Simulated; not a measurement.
**LuSb: lattice vibrations and screening**

The task, for LuSb: relax the cell, relax to small forces and stress and compute the phonons at Γ and, if it has a gap, its response to an electric field.

Computed with an electronic-structure code (DFT PBEsol, scalar-relativistic, plane waves, PAW, unless a step's input says otherwise).

## Step 1: The structure to begin with

The structure is cubic, space group Fm-3m (No. 225). The conventional cell has a = 6.079 Å, b = 6.079 Å, c = 6.079 Å, α = 90.00°, β = 90.00°, γ = 90.00°. Lu (site symmetry m-3m) is surrounded by 6 Sb at 3.04 Å. Sb (site symmetry m-3m) has 6 Lu at 3.04 Å as nearest neighbours.

As a file:

```
Lu Sb
1.0
     0.00000    3.03933    3.03933
     3.03933    0.00000    3.03933
     3.03933    3.03933    0.00000
Lu Sb
1 1
Direct
  0.00000 0.00000 0.00000
  0.50000 0.50000 0.50000
```

Source of the structure: the Materials Project (structure only).

(A quick probe on a coarse mesh, which set the mesh and smearing, is not shown.)

## Step 3: The relaxation

Input file input.yaml:

```yaml
crystal:
  lattice:
    - [0.0, 3.0393308489, 3.0393308489]
    - [3.0393308489, 0.0, 3.0393308489]
    - [3.0393308489, 3.0393308489, 0.0]
  atoms:
    - { symbol: Lu, position: [0.0, 0.0, 0.0] }
    - { symbol: Sb, position: [0.5, 0.5, 0.5] }
basis:
  ecutwfc: 420
kpoints:
  mp_grid: { grid: [12, 12, 12] }
hamiltonian:
  xc: pbesol
scf:
  occupations: { method: gaussian, width: 0.1 }
output:
  forces: true
  stress: true
  eigenvalues: true
  write_density: true
  write_potential: true
  elf: true
  volumetric_format: npy
relax:
  adjacent_minimum: "off"
  f_tol: 0.005
  max_steps: 80
  cell: { stress_tol: 0.05 }
```

On the command line:

```console
$ dft run input.yaml --threads 1 --pin off --max-ram 2560MiB --backend cpu --events-out ev --progress --plain --runs-dir out
```

The session goes on with these runs: tight relaxation for the response runs, with the smearing for a metal; zone-centre modes.

What does the calculation give? Wanted: relaxed cell; volume; optical modes at Γ.

The runs gave:

```
                   quantity                                                                      value
relaxed cell (conventional)  a = 5.996 Å, b = 5.996 Å, c = 5.996 Å, α = 90.00°, β = 90.00°, γ = 90.00°
       space group (0.01 Å)                                                            Fm-3m (No. 225)
                     volume                                                              26.94 Å³/atom
         optical modes at Γ                                                                   147 cm⁻¹
```

What this shows: Relaxation lowered the volume by 4.0 %. Measured lattice constant a of LuSb: 6.06 Å (quoted in “Electronic structure of RSb (R = Y, Ce, Gd, Dy, Ho, Tm, Lu) studied by angle-resolved photoemission spectroscopy”, 2017, arxiv:1704.06237). This calculation gives 5.996 Å (-1.1 %). That is the cell relaxed with PBEsol, without thermal expansion or zero-point motion. No zone-centre mode is imaginary. That tests stability at Γ alone. Spin-orbit coupling is left out for Lu, Sb. For a metal these values are sensitive to the k mesh.

**Sources of the measured values.**

All the values come from films grown by molecular-beam epitaxy on GaSb(001) [1, 2]. The substrate's lattice parameter is about 0.7% larger than that of LuSb [2], so a coherent film would be under slight in-plane tension.

Shubnikov–de Haas (SdH) oscillations at 2 K give Fermi wavevectors for films of two thicknesses. From 40 to 20 monolayers, the hole pocket β at Γ shrinks from 0.1504 to 0.1436 Å⁻¹, while the electron pocket α at X, along its semi-minor axis, barely changes, from 0.112 to 0.1107 Å⁻¹ [1]. The source attributes the change in electronic structure to dimensional confinement [1]. The 40-monolayer values are therefore the ones to set beside a bulk calculation; the thinner film calls for a slab.

Effective masses come from two techniques. Thermal damping of the SdH oscillations gives 0.19 mₑ for α and 0.22 mₑ for β in a 14.2 nm film [2]. These are cyclotron masses, to be compared with a calculated orbital average. Parabolic fits to photoemission bands give masses along single directions: 0.09 and 1.02 mₑ along the minor and major axes of α, 0.26 mₑ for β along [100], and 0.45 and 0.36 mₑ for the hole pocket δ along [100] and [110] [2]. Spin–orbit coupling is essential in calculating the hole masses, since it splits the Sb 5p bands at Γ by several tenths of an eV.

A Bloch–Grüneisen description of the resistivity gives a Debye temperature of 267 K, far below that of single crystals [2]. It comes from a thin film with growth defects and is doubtful as a test of bulk phonons.

Sources

[1] "Controlling magnetoresistance by tuning semimetallicity through dimensional confinement and heteroepitaxy" (2020, arXiv:2002.06167)
[2] "Weak antilocalization in quasi-two-dimensional electronic states of epitaxial LuSb thin films" (2019, arXiv:1902.00048)

From “Electronic structure of RSb (R = Y, Ce, Gd, Dy, Ho, Tm, Lu) studied by angle-resolved photoemission spectroscopy”, 2017, arxiv:1704.06237, for a bulk crystal of LuSb: lattice constant a 6.06 Å.

Wall times: PBEsol single point (2 atoms), 4.2 s; PBEsol cell relaxation (2 runs, 2 atoms), 26 to 66 s each; PBEsol phonon run, 71 s. They ran on one thread of Intel Xeon at 2.5 GHz (Skylake/Cascade Lake), where recorded. This isn't a like-for-like benchmark. Some hosts were shared, so the times are rough. The program was a development build.
